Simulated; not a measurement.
# C₂H₃NSi (SMILES N#CC=[SiH2]): functionals against CCSD(T) at one geometry

The atoms stand at a structure displaced at random from a GFN2-xTB minimum. How far do the functionals agree with CCSD(T) there?

Computed with an electronic-structure code, Gaussian basis. Level: single points in def2-TZVPP.

Correlated methods freeze the cores.

### Step 1. The starting structure

SMILES `N#CC=[SiH2]`, 7 atoms, charge 0, spin multiplicity 1.

Atoms are counted from 1 here; the program's logs count them from 0.

Bond lengths: N1–C2 1.229 Å, C2–C3 1.552 Å, C3–Si4 1.821 Å, C3–H5 1.022 Å, Si4–H6 1.328 Å, Si4–H7 1.205 Å. Angles: N1–C2–C3 174.1°, C2–C3–Si4 112.7°, C2–C3–H5 120.6°, Si4–C3–H5 126.4°, C3–Si4–H6 111.8°, C3–Si4–H7 127.7°, H6–Si4–H7 117.8°.

As a file:

```xyz
7
C2H3NSi
N     0.9331   -2.4109    0.7789
C     0.7310   -1.2133    0.5907
C     0.4704    0.3149    0.5111
Si   -0.7940    0.7503   -0.7254
H     0.9139    0.9532    1.1753
H    -0.8719    2.0633   -0.9113
H    -1.2818    0.0345   -1.5628
```

### Step 2. CCSD(T)/def2-TZVPP

The input, run/in.yaml:

```yaml
crystal:
  periodic: [false, false, false]
  atoms:
    - {symbol: N, position_ang: [0.933100, -2.410900, 0.778900]}
    - {symbol: C, position_ang: [0.731000, -1.213300, 0.590700]}
    - {symbol: C, position_ang: [0.470400, 0.314900, 0.511100]}
    - {symbol: Si, position_ang: [-0.794000, 0.750300, -0.725400]}
    - {symbol: H, position_ang: [0.913900, 0.953200, 1.175300]}
    - {symbol: H, position_ang: [-0.871900, 2.063300, -0.911300]}
    - {symbol: H, position_ang: [-1.281800, 0.034500, -1.562800]}
basis:
  gaussian: {orbitals: def2-TZVPP}
correlation: {method: ccsd_t}
output: {forces: true}
```

No record of the launch command was kept for these runs.

Log:

```text
Functional definition: HF
  name "HF"
  cite "Fock, Z. Phys. 61, 126 (1930) doi:10.1007/BF01340294"
  parent pbe
  exchange = exact_x
  correlation = 0
1058 factors; integrals over basis functions are off by at most 1.3e-3 eV
mean field evaluation 1: about -11445.3011 eV, gradient 3.6e1 eV
mean field evaluation 2: about -11445.5308 eV, gradient 3.6e1 eV
mean field evaluation 4: about -11449.4889 eV, gradient 5.8e0 eV
mean field evaluation 8: about -11449.6302 eV, gradient 6.0e-1 eV
mean field evaluation 16: about -11449.6326 eV, gradient 4.6e-6 eV
mean field -11449.63260469 eV, -420.7662373826 hartree, gradient 4.6e-6 eV, S^2 0.000000; 0 other end points of the search recorded, 0 dependent functions left out; unrestricted orbitals would lower it
8 core orbitals not correlated: weight in the atoms' cores, before any rotation towards them, 1.000 or more for the frozen orbitals, at most 0.000 for the correlated occupied ones
reference -11449.63260469 eV, -420.7662373826 hartree; 10, 10 occupied and 159, 159 virtual orbitals, 1058 factors
second order -17.21305763 eV of doubles, -0.00000000 eV of singles
cycle   1  -16.83768691 eV  change    3.8e-1 eV  update   1.3e-1
cycle   2  -17.50187526 eV  change   -6.6e-1 eV  update   4.7e-2
cycle   3  -17.67174550 eV  change   -1.7e-1 eV  update   2.5e-2
cycle   4  -17.66815642 eV  change    3.6e-3 eV  update   8.8e-3
cycle   5  -17.67205018 eV  change   -3.9e-3 eV  update   5.2e-3
cycle   6  -17.67333723 eV  change   -1.3e-3 eV  update   1.7e-3
cycle   7  -17.67259312 eV  change    7.4e-4 eV  update   9.5e-4
cycle   8  -17.67243050 eV  change    1.6e-4 eV  update   2.9e-4
cycle   9  -17.67241145 eV  change    1.9e-5 eV  update   1.2e-4
cycle  10  -17.67232849 eV  change    8.3e-5 eV  update   3.9e-5
cycle  11  -17.67228357 eV  change    4.5e-5 eV  update   1.4e-5
cycle  12  -17.67230039 eV  change   -1.7e-5 eV  update   6.9e-6
cycle  13  -17.67229442 eV  change    6.0e-6 eV  update   2.7e-6
perturbative correction -1.02519450 eV, -0.0376752029 hartree
the calculation of the forces begins
working
mean field evaluation 32: about -11449.6326 eV, gradient 4.6e-6 eV
Total energy: -11468.33009361 eV, -421.4533574268 hartree
Atom 0 at     0.933100    -2.410900     0.778900 Å, force    -0.934807     5.370698    -1.086652 eV/Å
Atom 1 at     0.731000    -1.213300     0.590700 Å, force     0.681519    -2.121030     1.494924 eV/Å
Atom 2 at     0.470400     0.314900     0.511100 Å, force    -2.588009    -4.735154    -3.653864 eV/Å
Atom 3 at    -0.794000     0.750300    -0.725400 Å, force     5.976627     2.292998     8.491153 eV/Å
Atom 4 at     0.913900     0.953200     1.175300 Å, force     1.170115     1.331029     1.659766 eV/Å
Atom 5 at    -0.871900     2.063300    -0.911300 Å, force    -0.570415     3.745350    -0.580024 eV/Å
Atom 6 at    -1.281800     0.034500    -1.562800 Å, force    -3.735029    -5.883891    -6.325303 eV/Å
Dipole moment:    -0.440721     0.858480    -0.343450 e Å
```

Wall time 1.8 min (4 threads, shared host); peak memory 3.1 GiB.

### Step 3. PBE0-D4/def2-TZVPP

run/in.yaml, as its differences from that of step 2:

```diff
@@ -12,3 +12,3 @@
   gaussian: {orbitals: def2-TZVPP}
-correlation: {method: ccsd_t}
-output: {forces: true}
+hamiltonian: {xc: pbe0, dispersion: d4}
+output: {forces: true, orbitals: {seedname: orbitals}}
```

The log in run was not kept; the run's report gives a total energy of -11480.055087 eV.

Run time: 1.6 s. Hardware: 4 threads, shared host; peak memory 0.34 GiB.

### Step 4. wB97M-V/def2-TZVPP

run/in.yaml, as its differences from that of step 3:

```diff
@@ -12,3 +12,3 @@
   gaussian: {orbitals: def2-TZVPP}
-hamiltonian: {xc: pbe0, dispersion: d4}
-output: {forces: true, orbitals: {seedname: orbitals}}
+hamiltonian: {xc: {name: wB97M-V}}
+output: {forces: true}
```

The log in run was not kept; the run's report gives a total energy of -11485.893112 eV.

It took 4.6 s on 4 threads, shared host; peak memory 0.44 GiB.

### Step 5. r2SCAN-D4/def2-TZVPP

run/in.yaml, as its differences from that of step 4:

```diff
@@ -12,3 +12,3 @@
   gaussian: {orbitals: def2-TZVPP}
-hamiltonian: {xc: {name: wB97M-V}}
+hamiltonian: {xc: r2scan, dispersion: d4}
 output: {forces: true}
```

The log in run was not kept; the run's report gives a total energy of -11484.965128 eV.

It took 2.4 s on 4 threads, shared host; peak memory 0.2 GiB.

### Step 6. PBE-D4/def2-TZVPP

run/in.yaml, as its differences from that of step 5:

```diff
@@ -12,3 +12,3 @@
   gaussian: {orbitals: def2-TZVPP}
-hamiltonian: {xc: r2scan, dispersion: d4}
+hamiltonian: {xc: pbe, dispersion: d4}
 output: {forces: true}
```

The log in run was not kept; the run's report gives a total energy of -11479.480118 eV.

Run time: 1.2 s. Hardware: 4 threads, shared host; peak memory 0.18 GiB.

### Step 7. LC-wPBE/def2-TZVPP

run/in.yaml, as its differences from that of step 6:

```diff
@@ -12,3 +12,3 @@
   gaussian: {orbitals: def2-TZVPP}
-hamiltonian: {xc: pbe, dispersion: d4}
+hamiltonian: {xc: {name: LC-wPBE}}
 output: {forces: true}
```

The log in run was not kept; the run's report gives a total energy of -11482.110521 eV.

Wall time 1.5 s (4 threads, shared host); peak memory 0.23 GiB.

### Step 8. B97M-V/def2-TZVPP

run/in.yaml, as its differences from that of step 7:

```diff
@@ -12,3 +12,3 @@
   gaussian: {orbitals: def2-TZVPP}
-hamiltonian: {xc: {name: LC-wPBE}}
+hamiltonian: {xc: {name: B97M-V}}
 output: {forces: true}
```

Log:

```text
Functional definition: B97M-V
  name "B97M-V"
  cite "Mardirossian & Head-Gordon, J. Chem. Phys. 142, 074111 (2015) doi:10.1063/1.4907719"
  cite "Becke, J. Chem. Phys. 107, 8554 (1997) doi:10.1063/1.475007"
  cite "Vydrov & Van Voorhis, J. Chem. Phys. 133, 244103 (2010) doi:10.1063/1.3521275"
  # Of w^i u^j: cxij and so on, Table III.
  parameter cx00 = 1.000
  parameter cx01 = 1.308
  parameter cx02 = 1.901
  parameter cx10 = 0.416
  parameter cx11 = 3.070
  parameter css00 = 1.000
  parameter css02 = -1.855
  parameter css10 = -5.668
  parameter css32 = -20.497
  parameter css42 = -20.364
  parameter cos00 = 1.000
  parameter cos01 = 1.573
  parameter cos03 = -6.298
  parameter cos10 = 2.535
  parameter cos32 = -6.427
  parameter b = 6.0
  parameter c = 0.01
  gx(w, u) = cx00 + cx01*u + cx02*u^2 + (cx10 + cx11*u)*w
  gss(w, u) = css00 + css02*u^2 + css10*w + (css32*w^3 + css42*w^4)*u^2
  gos(w, u) = cos00 + cos01*u + cos03*u^3 + cos10*w + cos32*w^3*u^2
  exchange = spin_sum(e_x_unif_s*gx(b97_w, b97_u_x))
  correlation = spin_sum(e_c_pw_mod_same_spin*gss(b97_w, b97_u_same))
      + integral(e_c_pw_mod_opposite_spin*gos(b97_w_opposite, b97_u_opposite)) + vv10(b, c)
980 factors; their error is unknown
mean field evaluation 1: about -11476.4939 eV, gradient 5.8e1 eV
mean field evaluation 2: about -11444.9774 eV, gradient 1.1e2 eV
mean field evaluation 4: about -11484.0533 eV, gradient 2.6e1 eV
mean field evaluation 8: about -11485.6349 eV, gradient 1.4e-1 eV
mean field evaluation 16: about -11485.6154 eV, gradient 6.7e-3 eV
mean field -11485.61535337 eV, -422.0885790066 hartree, gradient 5.7e-5 eV, S^2 0.000000; 0 other end points of the search recorded, 0 dependent functions left out
the calculation of the forces begins
reference -11485.61540854 eV, -422.0885810341 hartree; 18, 18 occupied and 159, 159 virtual orbitals, 980 factors
Total energy: -11485.61540854 eV, -422.0885810341 hartree
Atom 0 at     0.933100    -2.410900     0.778900 Å, force    -1.143149     6.591217    -1.318007 eV/Å
Atom 1 at     0.731000    -1.213300     0.590700 Å, force     0.755108    -2.525034     1.717377 eV/Å
Atom 2 at     0.470400     0.314900     0.511100 Å, force    -2.688358    -5.308753    -3.822799 eV/Å
Atom 3 at    -0.794000     0.750300    -0.725400 Å, force     6.158662     2.136363     8.511319 eV/Å
Atom 4 at     0.913900     0.953200     1.175300 Å, force     1.083304     1.199003     1.531975 eV/Å
Atom 5 at    -0.871900     2.063300    -0.911300 Å, force    -0.567442     3.567998    -0.554182 eV/Å
Atom 6 at    -1.281800     0.034500    -1.562800 Å, force    -3.598124    -5.660794    -6.065684 eV/Å
Dipole moment:    -0.463440     0.884974    -0.354139 e Å
```

Wall time 4.2 s (4 threads, shared host); peak memory 0.24 GiB.

### Step 9. The levels compared

| method | RMS force component (eV/Å) | RMS error against CCSD(T) (eV/Å) | angle to CCSD(T) forces (°) | dipole (D) |
| --- | --- | --- | --- | --- |
| CCSD(T) | 3.797 | reference | reference | 4.92 |
| PBE0-D4 | 4.058 | 0.416 | 4.7 | 5.35 |
| wB97M-V | 4.086 | 0.578 | 7.3 | 5.55 |
| r2SCAN-D4 | 3.928 | 0.219 | 2.6 | 5.19 |
| PBE-D4 | 3.830 | 0.221 | 3.3 | 4.98 |
| LC-wPBE | 4.288 | 0.775 | 8.5 | 5.76 |
| B97M-V | 3.912 | 0.341 | 4.8 | 5.09 |

Energy less the free neutral atoms in their ground states at the same level (atoms from separate runs):

Differences are taken before rounding.

| method | rung | energy less atoms (kJ/mol) | from CCSD(T) (kJ/mol) |
| --- | --- | --- | --- |
| PBE-D4 | GGA | -2670.9 | -181.3 |
| r2SCAN-D4 | meta-GGA | -2564.5 | -75.0 |
| B97M-V | meta-GGA | -2574.9 | -85.4 |
| PBE0-D4 | hybrid | -2565.4 | -75.8 |
| LC-wPBE | range-separated hybrid | -2521.3 | -31.7 |
| wB97M-V | range-separated hybrid | -2569.2 | -79.7 |
| Hartree-Fock | wavefunction | -1649.5 | +840.1 |
| MP2 | wavefunction | -2567.0 | -77.4 |
| CCSD | wavefunction | -2413.8 | +75.8 |
| CCSD(T) | wavefunction | -2489.6 | 0 |

Cost and force error (times from a shared host):

| method | time | RMS force error (eV/Å) |
| --- | --- | --- |
| CCSD(T) | 1.8 min | 0 |
| PBE0-D4 | 1.6 s | 0.416 |
| wB97M-V | 4.6 s | 0.578 |
| r2SCAN-D4 | 2.4 s | 0.219 |
| PBE-D4 | 1.2 s | 0.221 |
| LC-wPBE | 1.5 s | 0.775 |
| B97M-V | 4.2 s | 0.341 |

### Step 10. Summary of results

| quantity | value |
| --- | --- |
| energy less free atoms, CCSD(T)/def2-TZVPP | -2489.6 kJ/mol |
| RMS force component | 3.797 to 4.288 eV/Å over the methods |
| RMS force error | PBE0-D4 0.416, wB97M-V 0.578, r2SCAN-D4 0.219, PBE-D4 0.221, LC-wPBE 0.775, B97M-V 0.341 eV/Å |
| HOMO and LUMO, PBE0-D4 | -7.07 and -2.80 eV |
| T1 diagnostic | 0.020 |

Against CCSD(T) the functionals' energies less atoms differ by -181.3 to -31.7 kJ/mol, PBE-D4 by -181.3 kJ/mol. The reference is not at the basis limit: in triple zeta CCSD(T) underbinds, which counts against methods that bind more; the gaps are no ranking. The forces of r2SCAN-D4 come nearest to CCSD(T), those of LC-wPBE are farthest. Frozen-core CCSD(T) forces in triple zeta carry basis errors of their own, and this is one geometry, so small gaps rank nothing. The restricted Hartree–Fock reference is unstable towards an unrestricted one at one or more of these structures.
